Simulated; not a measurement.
# Er2AlAs3: one candidate of a structure search, part 2 of 3

Aim: relax a trial structure of Er2AlAs3 and see where it ends.

DFT PBE, scalar-relativistic, plane waves, PAW; 4f electrons in the core of a trivalent norm-conserving potential. The steps go on from the part before.

**3. Coarse relaxation**

Contents of input.yaml:

```yaml
crystal:
  lattice:
    - [6.41201822, 0.0, 0.0]
    - [-3.20600911, 5.55297067, 0.0]
    - [0.0, 0.0, 3.72018495]
  atoms:
    - { symbol: Er, position: [0.33333333, 0.66666667, 0.5] }
    - { symbol: Er, position: [0.66666667, 0.33333333, 0.5] }
    - { symbol: Al, position: [0.0, 0.0, 0.5] }
    - { symbol: As, position: [0.0, 0.5, 0.0] }
    - { symbol: As, position: [0.5, 0.0, 0.0] }
    - { symbol: As, position: [0.5, 0.5, 0.0] }
basis:
  ecutwfc: 770
kpoints:
  mp_grid: { grid: [3, 3, 6] }
hamiltonian:
  xc: pbe
  pseudopotentials:
    kind: paw
    paw: { Er: "pseudopotentials/pbe/nc/lanthanide_3plus/Er.nc.paw" }
scf:
  occupations: { method: gaussian, width: 0.1 }
  lower_state_search: "off"
output:
  forces: true
  stress: true
  eigenvalues: true
relax:
  adjacent_minimum: "off"
  f_tol: 0.04
  max_steps: 70
  cell: { stress_tol: 0.4 }
```

Launch:

```
$ dft run input.yaml --threads 1 --pin off --max-ram 2560MiB --backend cpu --events-out ev --progress --plain --runs-dir out
```

Log:

```text
Warning: RAYON_NUM_THREADS=1 ignored (pool sized by the plan → 1); use --threads N
Er: read from a norm-conserving record beside PAW files; such a site has no one-centre terms, and under a hybrid no exact exchange with its core (scaled_semilocal), whatever hamiltonian.pseudopotentials.frozen_core_exchange says
Engine: dft, aarch64-unknown-linux-gnu
Pseudopotentials: kind: paw
Pseudopotential: Er, nc, valence charge 11, recommended cutoff 761.918815 eV (normal), <dir>
Pseudopotential: Al, paw, valence charge 3, recommended cutoff 420 eV (normal), Al.paw
Pseudopotential: As, paw, valence charge 15, recommended cutoff 420 eV (normal), As.paw
Functional definition: PBE
  parameter kappa = 0.804
  parameter beta = 0.06672455060314922
  exchange = pbe_x(kappa = kappa, mu = beta*pi^2/3)
  correlation = pbe_c(beta = beta)
Crystal: 6 atoms, lattice volume = 132.460 Å³
Basis set: ecut = 770 eV, 6419 PW (Γ), exchange–correlation on 120×120×72 points (8 copies of the dense FFT grid, shifted against one another)
Bands: 42, of which v1, the nominal top of the filled ones, is band 35 counted from 1 (34 counted from 0)
Symmetry: 24 space group operations
Space group: P6/mmm (ITA 191), of the structure as read, at distance tolerance 5.1e-5 Å
k-points: 12 of 54
Non-local potential: Er, projectors of the file, l = 0: 2, l = 1: 2, l = 2: 2, l = 3: 1
Non-local potential: Al, projectors of the file, l = 0: 2, l = 1: 2, l = 2: 1
Non-local potential: As, projectors of the file, l = 0: 2, l = 1: 2, l = 2: 3, l = 3: 1
PAW form: soft (Blöchl's): semilocal exchange-correlation on the pseudo side does not see the compensation charge
PAW one-centre angular grid: Al, 110 points (default); XC on 64 Gauss nodes
PAW one-centre angular grid: As, 590 points (default); XC on 64 Gauss nodes
Initial density: superposition of atomic densities (chi_scale 0.1, normalization cell, long waves kept (reshape's long-wave potential 0.00 eV rms))
Initial wavefunctions: pseudopotential atomic-orbital guess
Functional: x = pbe(κ = 0.804, μ = 0.2195149727645171), c = pbe(β = 0.06672455060314922)
SCF iter   1: F=—  HF=-17567.077767 eV  |F-HF|=—  |Δ(HF+E_count)|=         —  Δρ=4.71e-2  dr2=8.03e0  ethr=3.10e-3  ⟨swp⟩=6.0  Hψ=1940  notcnv=0
preconditioner: auto → Resta (q_TF=auto, 2.453 Å⁻¹)  ε∞=6.0  [insulator: Δε(μ)=0.401 eV  Ē_g=7.093 eV  σ=0.100 eV  W_gap=0.88  n_scr=32 (ndim 8)  ℏωp=15.8 eV  f_vac=0.000  D(μ)=1.03/eV (n_scr^D=6)  ε∞_Penn≈6.0]
SCF iter   2: F=—  HF=-17565.143533 eV  |F-HF|=—  |Δ(HF+E_count)|=    1.93e0  Δρ=2.40e-2  dr2=2.23e0  ethr=3.10e-3  ⟨swp⟩=3.2  Hψ=848  notcnv=0  defer=24
SCF iter   3: F=—  HF=-17564.494427 eV  |F-HF|=—  |Δ(HF+E_count)|=   6.49e-1  Δρ=4.41e-3  dr2=2.95e-2  ethr=3.10e-3  ⟨swp⟩=3.8  Hψ=777  notcnv=0  defer=25
SCF iter   4: F=—  HF=-17564.466907 eV  |F-HF|=—  |Δ(HF+E_count)|=   2.75e-2  Δρ=2.18e-3  dr2=5.89e-3  ethr=4.22e-5  ⟨swp⟩=2.9  Hψ=1064  notcnv=0  defer=23
SCF iter   5: F=—  HF=-17564.466664 eV  |F-HF|=—  |Δ(HF+E_count)|=   2.43e-4  Δρ=7.10e-4  dr2=1.13e-3  ethr=8.42e-6  ⟨swp⟩=3.0  Hψ=930  notcnv=0  defer=23
SCF iter   6: F=—  HF=-17564.466738 eV  |F-HF|=—  |Δ(HF+E_count)|=   7.39e-5  Δρ=1.98e-4  dr2=8.56e-5  ethr=1.62e-6  ⟨swp⟩=2.0  Hψ=566  notcnv=0  defer=23
SCF iter   7: F=—  HF=-17564.466825 eV  |F-HF|=—  |Δ(HF+E_count)|=   8.76e-5  Δρ=3.81e-5  dr2=2.96e-6  ethr=1.22e-7  ⟨swp⟩=2.0  Hψ=629  notcnv=0  defer=23
SCF iter   8: F=—  HF=-17564.466825 eV  |F-HF|=—  |Δ(HF+E_count)|=   2.12e-7  Δρ=8.19e-6  dr2=1.10e-7  ethr=4.23e-9  ⟨swp⟩=2.0  Hψ=791  notcnv=0  defer=23
SCF iter   9: F=-17564.466825 eV  HF=-17564.466825 eV  |F-HF|=1.67e-10  |Δ(HF+E_count)|=   1.64e-8  Δρ=1.05e-6  dr2=1.84e-9  ethr=1.43e-10  ⟨swp⟩=11.8  Hψ=2575  notcnv=0
SCF 1 converged in 9 iterations: F = -17564.466825 eV  dr2 = 1.84e-9
relax step   1: F+E_penalty+E_count = -17564.46682496 eV  Δ(F+E_penalty+E_count) = +0.000e0 eV  max|allowed force component| = 2.554e-18 eV/Å  Δτ_max = 0.0000 Å  P = +15.981 GPa  Ω = 132.460 Å³  (9 SCF iters, dr2 threshold 1.00e-7 eV, accepted)
Crystal: 6 atoms, lattice volume = 143.670 Å³
Basis set: ecut = 770 eV, 6923 PW (Γ), exchange–correlation on 120×120×72 points (8 copies of the dense FFT grid, shifted against one another)
Initial density: handed on by an earlier stage of this run
Initial wavefunctions: those handed on with the density
iter 1 solved again at ethr=3.09e-4 eV; its pass at ethr=3.10e-3 eV (dr2=2.16e-1 eV) is discarded
SCF iter   1: F=—  HF=-17565.523459 eV  |F-HF|=—  |Δ(HF+E_count)|=         —  Δρ=6.30e-3  dr2=2.18e-1  ethr=3.09e-4  ⟨swp⟩=1.2  Hψ=2497  notcnv=0
preconditioner: auto → Resta (q_TF=auto, 2.420 Å⁻¹)  ε∞=5.9  [insulator: Δε(μ)=0.208 eV  Ē_g=6.832 eV  σ=0.100 eV  W_gap=0.53  n_scr=32 (ndim 8)  ℏωp=15.2 eV  f_vac=0.000  D(μ)=1.70/eV (n_scr^D=6)  ε∞_Penn≈5.9]
SCF iter   2: F=—  HF=-17565.474381 eV  |F-HF|=—  |Δ(HF+E_count)|=   4.91e-2  Δρ=3.24e-3  dr2=5.45e-2  ethr=3.09e-4  ⟨swp⟩=2.7  Hψ=609  notcnv=0
SCF iter   3: F=—  HF=-17565.459004 eV  |F-HF|=—  |Δ(HF+E_count)|=   1.54e-2  Δρ=6.68e-4  dr2=7.05e-4  ethr=7.79e-5  ⟨swp⟩=2.9  Hψ=764  notcnv=0
SCF iter   4: F=—  HF=-17565.458981 eV  |F-HF|=—  |Δ(HF+E_count)|=   2.35e-5  Δρ=2.79e-4  dr2=1.47e-4  ethr=1.01e-6  ⟨swp⟩=2.0  Hψ=981  notcnv=0  defer=2
SCF iter   5: F=—  HF=-17565.459083 eV  |F-HF|=—  |Δ(HF+E_count)|=   1.02e-4  Δρ=8.81e-5  dr2=1.27e-5  ethr=2.10e-7  ⟨swp⟩=2.0  Hψ=878  notcnv=0  defer=2
SCF iter   6: F=—  HF=-17565.459060 eV  |F-HF|=—  |Δ(HF+E_count)|=   2.30e-5  Δρ=4.35e-5  dr2=2.10e-6  ethr=1.82e-8  ⟨swp⟩=2.0  Hψ=886  notcnv=0  defer=2
SCF iter   7: F=-17565.459060 eV  HF=-17565.459060 eV  |F-HF|=1.30e-7  |Δ(HF+E_count)|=   9.32e-8  Δρ=1.13e-5  dr2=2.51e-7  ethr=8.57e-10  ⟨swp⟩=9.2  Hψ=2432  notcnv=0
SCF 2 converged in 7 iterations: F = -17565.459060 eV  dr2 = 2.51e-7
relax step   2: F+E_penalty+E_count = -17565.45906000 eV  Δ(F+E_penalty+E_count) = -9.922e-1 eV  max|allowed force component| = 2.217e-18 eV/Å  Δτ_max = 0.0000 Å  P = +6.855 GPa  Ω = 143.670 Å³  energy of the carried Pulay correction = -3.567e-4 eV  (7 SCF iters, dr2 threshold 6.00e-7 eV, accepted)
Crystal: 6 atoms, lattice volume = 151.723 Å³
Basis set: ecut = 770 eV, 7405 PW (Γ), exchange–correlation on 120×120×72 points (8 copies of the dense FFT grid, shifted against one another)
iter 1 solved again at ethr=2.28e-4 eV; its pass at ethr=3.10e-3 eV (dr2=1.60e-1 eV) is discarded
SCF iter   1: F=—  HF=-17565.823880 eV  |F-HF|=—  |Δ(HF+E_count)|=         —  Δρ=5.21e-3  dr2=1.61e-1  ethr=2.28e-4  ⟨swp⟩=1.0  Hψ=2467  notcnv=0
preconditioner: auto → Kerker (q_TF=auto, 2.398 Å⁻¹)  [metal: Δε(μ)=0.119 eV  Ē_g=6.618 eV  σ=0.100 eV  W_gap=0.49  n_scr=32 (ndim 8)  ℏωp=14.8 eV  f_vac=0.000  D(μ)=1.81/eV (n_scr^D=6)]
SCF iter   2: F=—  HF=-17565.800260 eV  |F-HF|=—  |Δ(HF+E_count)|=   2.36e-2  Δρ=3.34e-3  dr2=7.14e-2  ethr=2.28e-4  ⟨swp⟩=1.2  Hψ=506  notcnv=0
preconditioner: auto → Resta (q_TF=auto, 2.398 Å⁻¹)  ε∞=6.0  [insulator: Δε(μ)=0.176 eV  Ē_g=6.630 eV  σ=0.100 eV  W_gap=0.50  n_scr=32 (ndim 8)  ℏωp=14.8 eV  f_vac=0.000  D(μ)=2.07/eV (n_scr^D=8)  ε∞_Penn≈6.0]
SCF iter   3: F=—  HF=-17565.782187 eV  |F-HF|=—  |Δ(HF+E_count)|=   1.81e-2  Δρ=6.92e-4  dr2=6.85e-4  ethr=1.02e-4  ⟨swp⟩=2.9  Hψ=748  notcnv=0
SCF iter   4: F=—  HF=-17565.782140 eV  |F-HF|=—  |Δ(HF+E_count)|=   4.70e-5  Δρ=2.79e-4  dr2=1.40e-4  ethr=9.78e-7  ⟨swp⟩=2.0  Hψ=976  notcnv=0
SCF iter   5: F=—  HF=-17565.782190 eV  |F-HF|=—  |Δ(HF+E_count)|=   5.02e-5  Δρ=7.64e-5  dr2=1.95e-5  ethr=2.00e-7  ⟨swp⟩=2.0  Hψ=890  notcnv=0
SCF iter   6: F=—  HF=-17565.782190 eV  |F-HF|=—  |Δ(HF+E_count)|=   6.01e-7  Δρ=2.62e-5  dr2=1.75e-6  ethr=2.78e-8  ⟨swp⟩=2.0  Hψ=638  notcnv=0
SCF iter   7: F=-17565.782190 eV  HF=-17565.782190 eV  |F-HF|=3.19e-8  |Δ(HF+E_count)|=   5.16e-7  Δρ=6.99e-6  dr2=1.51e-7  ethr=8.57e-10  ⟨swp⟩=8.3  Hψ=2384  notcnv=0
SCF 3 converged in 7 iterations: F = -17565.782190 eV  dr2 = 1.51e-7
relax step   3: F+E_penalty+E_count = -17565.78219011 eV  Δ(F+E_penalty+E_count) = -3.231e-1 eV  max|allowed force component| = 1.150e-18 eV/Å  Δτ_max = 0.0000 Å  P = +1.319 GPa  Ω = 151.723 Å³  energy of the carried Pulay correction = -6.076e-4 eV  (7 SCF iters, dr2 threshold 6.00e-7 eV, accepted)
Crystal: 6 atoms, lattice volume = 153.045 Å³
Basis set: ecut = 770 eV, 7441 PW (Γ), exchange–correlation on 120×120×72 points (8 copies of the dense FFT grid, shifted against one another)
iter 1 solved again at ethr=3.28e-5 eV; its pass at ethr=3.10e-3 eV (dr2=2.30e-2 eV) is discarded
SCF iter   1: F=—  HF=-17565.811467 eV  |F-HF|=—  |Δ(HF+E_count)|=         —  Δρ=2.09e-3  dr2=2.27e-2  ethr=3.28e-5  ⟨swp⟩=1.3  Hψ=2494  notcnv=0
preconditioner: auto → Resta (q_TF=auto, 2.395 Å⁻¹)  ε∞=6.0  [insulator: Δε(μ)=0.137 eV  Ē_g=6.581 eV  σ=0.100 eV  W_gap=0.60  n_scr=32 (ndim 8)  ℏωp=14.7 eV  f_vac=0.000  D(μ)=1.72/eV (n_scr^D=6)  ε∞_Penn≈6.0]
SCF iter   2: F=—  HF=-17565.807108 eV  |F-HF|=—  |Δ(HF+E_count)|=   4.36e-3  Δρ=9.55e-4  dr2=3.84e-3  ethr=3.24e-5  ⟨swp⟩=1.8  Hψ=519  notcnv=0
preconditioner: auto → Kerker (q_TF=auto, 2.395 Å⁻¹)  [metal: Δε(μ)=0.090 eV  Ē_g=6.592 eV  σ=0.100 eV  W_gap=0.44  n_scr=32 (ndim 8)  ℏωp=14.7 eV  f_vac=0.000  D(μ)=1.89/eV (n_scr^D=6)]
SCF iter   3: F=—  HF=-17565.806174 eV  |F-HF|=—  |Δ(HF+E_count)|=   9.34e-4  Δρ=2.57e-4  dr2=2.02e-4  ethr=5.49e-6  ⟨swp⟩=2.4  Hψ=738  notcnv=0
SCF iter   4: F=—  HF=-17565.806201 eV  |F-HF|=—  |Δ(HF+E_count)|=   2.73e-5  Δρ=1.31e-4  dr2=4.71e-5  ethr=2.88e-7  ⟨swp⟩=2.0  Hψ=898  notcnv=0
SCF iter   5: F=—  HF=-17565.806193 eV  |F-HF|=—  |Δ(HF+E_count)|=   8.50e-6  Δρ=4.97e-5  dr2=5.52e-6  ethr=6.73e-8  ⟨swp⟩=3.0  Hψ=896  notcnv=0
SCF iter   6: F=-17565.806193 eV  HF=-17565.806193 eV  |F-HF|=1.67e-7  |Δ(HF+E_count)|=   1.08e-7  Δρ=1.04e-5  dr2=3.90e-7  ethr=8.57e-10  ⟨swp⟩=6.3  Hψ=2384  notcnv=0
SCF 4 converged in 6 iterations: F = -17565.806193 eV  dr2 = 3.90e-7
relax step   4: F+E_penalty+E_count = -17565.80619284 eV  Δ(F+E_penalty+E_count) = -2.400e-2 eV  max|allowed force component| = 2.458e-18 eV/Å  Δτ_max = 0.0000 Å  P = +0.051 GPa  Ω = 153.045 Å³  energy of the carried Pulay correction = -6.555e-4 eV  (6 SCF iters, dr2 threshold 6.00e-7 eV, accepted)
Crystal: 6 atoms, lattice volume = 152.419 Å³
Basis set: ecut = 770 eV, 7357 PW (Γ), exchange–correlation on 120×120×72 points (8 copies of the dense FFT grid, shifted against one another)
iter 1 solved again at ethr=1.04e-5 eV; its pass at ethr=3.10e-3 eV (dr2=7.29e-3 eV) is discarded
SCF iter   1: F=—  HF=-17565.811140 eV  |F-HF|=—  |Δ(HF+E_count)|=         —  Δρ=1.28e-3  dr2=7.28e-3  ethr=1.04e-5  ⟨swp⟩=2.0  Hψ=2358  notcnv=0
preconditioner: auto → Resta (q_TF=auto, 2.396 Å⁻¹)  ε∞=6.0  [insulator: Δε(μ)=0.182 eV  Ē_g=6.589 eV  σ=0.100 eV  W_gap=0.72  n_scr=32 (ndim 8)  ℏωp=14.7 eV  f_vac=0.000  D(μ)=1.69/eV (n_scr^D=6)  ε∞_Penn≈6.0]
SCF iter   2: F=—  HF=-17565.809728 eV  |F-HF|=—  |Δ(HF+E_count)|=   1.41e-3  Δρ=5.25e-4  dr2=8.85e-4  ethr=1.04e-5  ⟨swp⟩=1.9  Hψ=542  notcnv=0
SCF iter   3: F=—  HF=-17565.809517 eV  |F-HF|=—  |Δ(HF+E_count)|=   2.12e-4  Δρ=1.82e-4  dr2=9.14e-5  ethr=1.26e-6  ⟨swp⟩=2.9  Hψ=912  notcnv=0
SCF iter   4: F=—  HF=-17565.809590 eV  |F-HF|=—  |Δ(HF+E_count)|=   7.28e-5  Δρ=7.19e-5  dr2=1.52e-5  ethr=1.31e-7  ⟨swp⟩=2.1  Hψ=892  notcnv=0
SCF iter   5: F=—  HF=-17565.809587 eV  |F-HF|=—  |Δ(HF+E_count)|=   2.29e-6  Δρ=2.21e-5  dr2=1.33e-6  ethr=2.18e-8  ⟨swp⟩=2.1  Hψ=644  notcnv=0
SCF iter   6: F=-17565.809587 eV  HF=-17565.809587 eV  |F-HF|=9.10e-9  |Δ(HF+E_count)|=   1.34e-7  Δρ=4.45e-6  dr2=4.92e-8  ethr=8.08e-10  ⟨swp⟩=7.4  Hψ=2272  notcnv=0
SCF 5 converged in 6 iterations: F = -17565.809587 eV  dr2 = 4.92e-8
relax step   5: F+E_penalty+E_count = -17565.80958736 eV  Δ(F+E_penalty+E_count) = -3.395e-3 eV  max|allowed force component| = 2.506e-18 eV/Å  Δτ_max = 0.0000 Å  P = -0.159 GPa  Ω = 152.419 Å³  energy of the carried Pulay correction = -6.457e-4 eV  (6 SCF iters, dr2 threshold 5.65e-7 eV, accepted)
Basis set: ecut = 770 eV, 7357 PW (Γ), exchange–correlation on 120×120×80 points (8 copies of the dense FFT grid, shifted against one another)
Initial wavefunctions: pseudopotential atomic-orbital guess (no wavefunctions were taken with the density)
iter 1 solved again at ethr=2.58e-8 eV; its pass at ethr=3.10e-3 eV (dr2=1.81e-5 eV) is discarded
SCF iter   1: F=—  HF=-17565.815767 eV  |F-HF|=—  |Δ(HF+E_count)|=         —  Δρ=2.98e-4  dr2=8.42e-6  ethr=2.58e-8  ⟨swp⟩=3.5  Hψ=3610  notcnv=0
preconditioner: auto → Resta (q_TF=auto, 2.396 Å⁻¹)  ε∞=6.0  [insulator: Δε(μ)=0.140 eV  Ē_g=6.601 eV  σ=0.100 eV  W_gap=0.62  n_scr=32 (ndim 8)  ℏωp=14.7 eV  f_vac=0.000  D(μ)=1.76/eV (n_scr^D=6)  ε∞_Penn≈6.0]
SCF iter   2: F=—  HF=-17565.815794 eV  |F-HF|=—  |Δ(HF+E_count)|=   2.75e-5  Δρ=1.55e-4  dr2=2.25e-6  ethr=1.20e-8  ⟨swp⟩=2.0  Hψ=537  notcnv=0
SCF iter   3: F=—  HF=-17565.815858 eV  |F-HF|=—  |Δ(HF+E_count)|=   6.43e-5  Δρ=2.59e-6  dr2=6.74e-9  ethr=3.22e-9  ⟨swp⟩=2.0  Hψ=897  notcnv=0
SCF iter   4: F=-17565.815858 eV  HF=-17565.815858 eV  |F-HF|=1.13e-10  |Δ(HF+E_count)|=  5.24e-10  Δρ=1.27e-6  dr2=2.73e-9  ethr=5.49e-12  ⟨swp⟩=7.1  Hψ=2241  notcnv=0
SCF 6 converged in 4 iterations: F = -17565.815858 eV  dr2 = 2.73e-9
relax step   6: F+E_penalty+E_count = -17565.81585849 eV  Δ(F+E_penalty+E_count) = -6.271e-3 eV  max|allowed force component| = 2.313e-18 eV/Å  Δτ_max = 0.0000 Å  P = -0.082 GPa  Ω = 152.419 Å³  stress off target by 1.57e-1 GPa  SCF on the basis re-selected at this cell (its energy is not comparable with the rows above)  (4 SCF iters)
basis re-selected at this cell: Δ(F+E_penalty+E_count) = -6.271e-3 eV, ΔP = +0.076 GPa vs the last step (what re-selecting the basis moved, of the pressure what is left beyond the Pulay correction that the steps carried, after the strain that the cell walked since its last selection, with what the two solves' SCF thresholds leave and, on support functions, any second-order correction that the steps lacked; it is no measure of the basis error at this ecutwfc). The dense FFT grid was sized anew with the basis: this SCF ran on 60×60×40 points, the steps before it on 60×60×36, so part of this shift can come from that change (see relax.cell in the input reference). This SCF's stress stands 1.57e-1 GPa from its target on what of the cell is left free (relax.cell.stress_tol is 4.00e-1 GPa) and its largest allowed force component is 2.31e-18 eV/Å (relax.f_tol is 4.00e-2 eV/Å): within both
SCF converged after 4 iterations
Free energy (F): -17565.815858 eV
Harris-Foulkes:  -17565.815858 eV  (|F-HF|=1.13e-10)
Internal energy: -17565.807054 eV  (E = F + TS)
E sigma→0 (E₀):  -17565.811456 eV
Entropy (-TS):   -0.008804 eV (-1.467 meV/atom)
Fermi energy:    8.737746 eV
--- Per-component energies (eV) ---
  E_band       = -1039.514527
  E_kinetic    = 937.141164
  E_local      = -8161.156201  (includes V_loc(G=0)·N_el)
  E_nonlocal   = -2012.963089
  E_hartree    = 4092.748878
  E_xc         = -904.354494
  E_vxc        = -681.704487  (∫ρ·V_xc dr)
  E_paw        = -5971.878687  (= ΣΔE_a)
  E_vpaw       = 693.671730  (= ΣTr[D̂ρ^β])
  E_aug_tail   = -0.000010  (compensation charges beyond the density's cutoff)
  E_ewald      = -5545.344615
  E_smearing   = -0.008804  (= −TS)
  E_closure    = 0.000000  (closes the sum)
  Σ components = -17565.815858   (vs F -17565.815858, Δ=0.00e0)
--- Forces (eV/Å), atoms counted from 1 ---
  atom   1  Er     0.00000000     0.00000000     0.00000000
  atom   2  Er     0.00000000    -0.00000000     0.00000000
  atom   3  Al    -0.00000000    -0.00000000     0.00000000
  atom   4  As     0.00000000     0.00000000     0.00000000
  atom   5  As    -0.00000000    -0.00000000     0.00000000
  atom   6  As    -0.00000000    -0.00000000     0.00000000
  max |Σ_I F_I| component: 3.81e-30 eV/Å
--- Stress (GPa, compression-positive) ---
       -0.157062       0.000000       0.000000
        0.000000      -0.157062       0.000000
        0.000000       0.000000       0.066857
  P = ⅓ Tr σ = -0.0824 GPa (-0.824 kbar)
--- Band table (eV; the first three rows and the last of 12) ---
  k-point 0: bands = ["-41.6794", "-41.6695", "-26.4093", "-26.4037", "-26.4037", "-26.3992", "-26.3992", "-26.3862", "-26.3264", "-26.3264", "-26.3242", "-26.3216", "-26.3121", "-26.3121", "-26.2844", "-26.2769", "-26.2769", "-15.6750", "-15.6750", "-15.5695", "-15.5324", "-15.5324", "-15.5087", "-3.1019", "-0.6799", "-0.6799", "3.2323", "4.5134", "5.3151", "5.3151", "6.7154", "6.7154", "7.5405", "9.2012", "9.9018", "9.9018", "10.5336", "11.1691", "11.1691", "11.3037", "11.3037", "12.3601"]
  k-point 1: bands = ["-41.6790", "-41.6692", "-26.4097", "-26.4036", "-26.4036", "-26.3992", "-26.3992", "-26.3862", "-26.3265", "-26.3265", "-26.3242", "-26.3202", "-26.3124", "-26.3124", "-26.2843", "-26.2766", "-26.2766", "-15.6706", "-15.6706", "-15.5994", "-15.5355", "-15.5284", "-15.5284", "-2.8752", "-0.7468", "-0.7468", "3.5949", "4.4058", "5.3887", "5.3887", "6.6438", "6.6438", "6.7328", "9.0473", "9.0473", "9.9579", "10.6216", "11.4482", "11.5974", "11.5974", "11.7683", "11.7683"]
  k-point 2: bands = ["-41.6780", "-41.6686", "-26.4105", "-26.4035", "-26.4035", "-26.3992", "-26.3992", "-26.3862", "-26.3267", "-26.3267", "-26.3243", "-26.3174", "-26.3130", "-26.3130", "-26.2839", "-26.2760", "-26.2760", "-15.6617", "-15.6617", "-15.6582", "-15.5884", "-15.5204", "-15.5204", "-2.3550", "-0.8780", "-0.8780", "3.7305", "4.4781", "5.5174", "5.5174", "6.4680", "6.5438", "6.5438", "8.4396", "8.4396", "9.7844", "10.6171", "10.6171", "10.8138", "11.1053", "12.4601", "12.4601"]
  k-point 11: bands = ["-41.6729", "-41.6729", "-26.4064", "-26.4064", "-26.4018", "-26.4006", "-26.3934", "-26.3934", "-26.3265", "-26.3255", "-26.3255", "-26.3147", "-26.3147", "-26.3135", "-26.2798", "-26.2798", "-26.2758", "-15.6700", "-15.6509", "-15.6509", "-15.5874", "-15.5874", "-15.5035", "-1.5637", "-1.5637", "-1.0357", "4.8578", "4.8799", "4.8799", "6.0042", "6.0042", "6.3152", "6.6274", "7.6999", "9.0361", "9.0361", "9.6696", "9.6696", "10.9078", "11.7364", "11.7364", "11.9510"]
--- Relaxed structure (5 steps of the walk, 5 accepted, 1 SCFs on fresh bases) ---
  F+E_penalty+E_count = -17565.81585849 eV   max|allowed force component| = 2.313e-18 eV/Å   (the final SCF, on the basis selected at the relaxed cell)
  cell:  # Å, volume = 152.4194 Å³
    - [6.486550042401255, 6.508359210291615e-34, 0.0]
    - [-3.2432750212006276, 5.617517119638514, 0.0]
    - [0.0, 0.0, 4.182943861041338]
  atoms:
    - { symbol: Er, position: [0.3333333333333333, 0.6666666666666666, 0.5] }
    - { symbol: Er, position: [0.6666666666666666, 0.3333333333333333, 0.5] }
    - { symbol: Al, position: [2.9662587325927916e-35, 3.898812909862166e-35, 0.5] }
    - { symbol: As, position: [0.0, 0.5, 0.0] }
    - { symbol: As, position: [0.5, -6.867329920768805e-35, 0.0] }
    - { symbol: As, position: [0.5, 0.5, 0.0] }
```

Run time: 58 s. Hardware: 1 thread of Arm Neoverse V2, shared host; peak memory 0.55 GiB.

Relaxation path:

| step | E - E(step 1) (eV/cell) | largest force component (eV/Å) | pressure (GPa) | volume (Å³) |
| --- | --- | --- | --- | --- |
| 1 | 0.0000 | 0.0000 | 15.98 | 132.46 |
| 2 | -0.9922 | 0.0000 | 6.85 | 143.67 |
| 3 | -1.3154 | 0.0000 | 1.32 | 151.72 |
| 4 | -1.3394 | 0.0000 | 0.05 | 153.04 |
| 5 | -1.3428 | 0.0000 | -0.16 | 152.42 |
| 6 | -1.3490 | 0.0000 | -0.08 | 152.42 |

Step 1 is the start. Step 6 repeats the geometry before it on a plane-wave basis chosen anew for that cell, so its energy need not be comparable with the rows above.

|  | before | after | change |
| --- | --- | --- | --- |
| a (Å) | 6.412 | 6.487 | +1.2 % |
| b (Å) | 6.412 | 6.487 | +1.2 % |
| c (Å) | 3.720 | 4.183 | +12.4 % |
| volume (Å³/atom) | 22.08 | 25.40 | +15.1 % |
| shortest distance (Å) | 2.624 | 2.807 | +7.0 % |
| space group (0.01 Å) | P6/mmm | P6/mmm | same |

The run keeps the 24 symmetry operations of the start, so it could not have lowered the symmetry.

[end of part 2 of 3]
